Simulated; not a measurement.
Set up this calculation, as the native input.

| Item | Value |
| --- | --- |
| Task | relaxation of cell and atoms |
| Functional | PBEsol |
| Potentials or basis | built-in PAW |
| Cutoff | 420 eV (not typed: the program's choice for these potentials) |
| k mesh | 10 × 10 × 10 |
| Occupations | fermi-dirac, width 0.05 eV |
| Spin | no spin polarisation |
| Target pressure | 10 GPa |
| Target pressure (GPa) | 10 |

Crystal: ZrTaC2.

```
CELL_PARAMETERS angstrom
1.61628 0.93316 5.30647
-1.61628 0.93316 5.30647
0.00000 -1.86631 5.30647
ATOMIC_POSITIONS crystal
Ta 0.50000 0.50000 0.50000
Zr 0.00000 0.00000 0.00000
C 0.24528 0.24528 0.24528
C 0.75472 0.75472 0.75472
```

The cell comes from a database or a generator and needn't be the stable form of this composition.

The input as run:

input.yaml

```yaml
crystal:
  lattice:
    - [1.6162758821, 0.9331573156, 5.3064719008]
    - [-1.6162758821, 0.9331573156, 5.3064719008]
    - [0.0, -1.8663146312, 5.3064719008]
  atoms:
    - { symbol: Ta, position: [0.5, 0.5, 0.5] }
    - { symbol: Zr, position: [0.0, 0.0, 0.0] }
    - { symbol: C, position: [0.24527677, 0.24527677, 0.24527677] }
    - { symbol: C, position: [0.75472323, 0.75472323, 0.75472323] }
hamiltonian:
  xc: pbesol
  pseudopotentials: { kind: paw }
kpoints:
  mp_grid: { grid: [10, 10, 10] }
scf:
  occupations: { method: fermi_dirac, width: 0.05 }
output:
  forces: true
  stress: true
  eigenvalues: true
relax:
  f_tol: 0.01
  max_steps: 40
  cell: { stress_tol: 0.05, p_target: 10.0 }
```

Potentials or basis: built-in PAW.

Run with:

```console
$ dft run input.yaml --threads 2 --pin off --max-ram 5632MiB --backend cpu --events-out ev --progress --plain --runs-dir out
```

It gave:

- Relaxed volume: 11.37 Å³/atom
- Relaxed cell: a = 5.523 Å, b = 5.523 Å, c = 5.523 Å, α = 33.40°, β = 33.40°, γ = 33.40°
- Space group after relaxing (to 0.05 Å): R-3m (No. 166)
- Energy change on relaxing (the enthalpy is what falls): +6.2 meV/atom
- Ionic steps: 8
- Pressure after relaxing: 10.0 GPa
- Band gap on the k mesh: none (metal or under the smearing width)

Caveat: the plane-wave basis is chosen anew once the cell has moved, so the energies of steps on either side of that aren't comparable; the PAW data sets come from PBE, with cores solved anew for the run's functional, which leaves a small shift of forces and pressure.

Wall time 29 s on 2 threads of Arm Neoverse V2, with other jobs on the host, peak memory 0.42 GiB.
